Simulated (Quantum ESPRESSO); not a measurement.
A calculation with Quantum ESPRESSO 7.5 of CaPb (ASE script, structure from a P1 CIF):

The input run.py:

```python
import numpy as np
from ase.calculators.espresso import Espresso, EspressoProfile
from ase.io import read

atoms = read('CaPb.cif')

input_data = {
    'control': {'calculation': 'scf', 'prefix': 'pwscf', 'outdir': './tmp', 'tprnfor': True, 'tstress': True, 'disk_io': 'nowf'},
    'system': {'ecutwfc': 55.0, 'ecutrho': 440.0, 'nbnd': 19, 'occupations': 'smearing', 'smearing': 'fd', 'degauss': 0.00367493},
    'electrons': {'conv_thr': 4e-10, 'electron_maxstep': 120, 'mixing_beta': 0.5},
}
pseudopotentials = {'Pb': 'Pb.pbe-dn-kjpaw_psl.0.2.2.UPF', 'Ca': 'Ca_pbe_v1.uspp.F.UPF'}
profile = EspressoProfile(command='pw.x', pseudo_dir='pseudo')
dft = Espresso(profile=profile, input_data=input_data, pseudopotentials=pseudopotentials, kpts=(8, 8, 6), koffset=(0, 0, 0))
atoms.calc = dft

print(f'energy {atoms.get_potential_energy():.8f} eV')
print('forces (eV/A)')
print(np.round(atoms.get_forces(), 6))
print('stress (eV/A^3, Voigt)')
print(np.round(atoms.get_stress(), 8))
print(f'Fermi level {dft.get_fermi_level():.4f} eV')
```

The input CaPb.cif:

```cif
data_CaPb
_cell_length_a 3.56663559
_cell_length_b 3.56663559
_cell_length_c 4.62751189
_cell_angle_alpha 90.00000000
_cell_angle_beta 90.00000000
_cell_angle_gamma 90.00000000
_space_group_name_H-M_alt 'P1'
_space_group_name_Hall 'P 1'
_space_group_IT_number 1
loop_
_space_group_symop_operation_xyz
'x,y,z'
loop_
_atom_site_label
_atom_site_type_symbol
_atom_site_symmetry_multiplicity
_atom_site_Wyckoff_symbol
_atom_site_fract_x
_atom_site_fract_y
_atom_site_fract_z
_atom_site_occupancy
Pb1 Pb 1 a 0.5000000000 0.5000000000 0.5000000000 1
Ca1 Ca 1 a 0.0000000000 0.0000000000 0.0000000000 1
```

Potentials or basis: SSSP 1.3 efficiency PBE.

The run is started by

```sh
$ OMP_NUM_THREADS=1 python run.py
```

The cell comes from a database or a generator and needn't be the stable form of this composition.

**Question.** Write the same calculation in another form: native input, structure typed inline.

**Answer.** As run:

Contents of pw.in:

```
&CONTROL
  calculation = 'scf'
  prefix = 'pwscf'
  outdir = './tmp'
  pseudo_dir = './pseudo'
  tprnfor = .true.
  tstress = .true.
  disk_io = 'low'
/
&SYSTEM
  ibrav = 0
  nat = 2
  ntyp = 2
  ecutwfc = 55
  ecutrho = 440
  nbnd = 19
  occupations = 'smearing'
  smearing = 'fd'
  degauss = 0.00367493
/
&ELECTRONS
  conv_thr = 4d-10
  electron_maxstep = 120
  mixing_beta = 0.5
/
ATOMIC_SPECIES
Pb   207.2000 Pb.pbe-dn-kjpaw_psl.0.2.2.UPF
Ca    40.0780 Ca_pbe_v1.uspp.F.UPF
CELL_PARAMETERS angstrom
   3.5666355947    0.0000000000    0.0000000000
   0.0000000000    3.5666355947    0.0000000000
   0.0000000000    0.0000000000    4.6275118900
ATOMIC_POSITIONS crystal
Pb     0.5000000000    0.5000000000    0.5000000000
Ca     0.0000000000    0.0000000000    0.0000000000
K_POINTS automatic
8 8 6 0 0 0
```

The input pp_density.in:

```
&INPUTPP
  prefix = 'pwscf'
  outdir = './tmp'
  filplot = 'density.dat'
  plot_num = 0
/
&PLOT
  nfile = 1
  filepp(1) = 'density.dat'
  iflag = 3
  output_format = 6
  fileout = 'density.cube'
/
```

File pp_potential.in:

```
&INPUTPP
  prefix = 'pwscf'
  outdir = './tmp'
  filplot = 'potential.dat'
  plot_num = 11
/
&PLOT
  nfile = 1
  filepp(1) = 'potential.dat'
  iflag = 3
  output_format = 6
  fileout = 'potential.cube'
/
```

Potentials or basis: SSSP 1.3 efficiency PBE.

Command:

```bash
$ OMP_NUM_THREADS=1 pw.x -in pw.in > pw.out
$ OMP_NUM_THREADS=1 pp.x -in pp_density.in > pp_density.out
$ OMP_NUM_THREADS=1 pp.x -in pp_potential.in > pp_potential.out
```

Both were run:

|  | ASE script, structure from a P1 CIF | native input, structure typed inline |
| --- | --- | --- |
| Pressure | 0.8 GPa | 0.8 GPa |
| Band gap on the k mesh | none (metal or under the smearing width) | none (metal or under the smearing width) |

Keys that steer only the numerical path or the files written may differ.

Cost: of two timed runs behind this (PBE single point; inputs of 2 atoms), the shorter took 80 s of wall time and the longer 83 s, on one thread of Arm Neoverse V1. The hosts were shared with other jobs, which can slow a run.
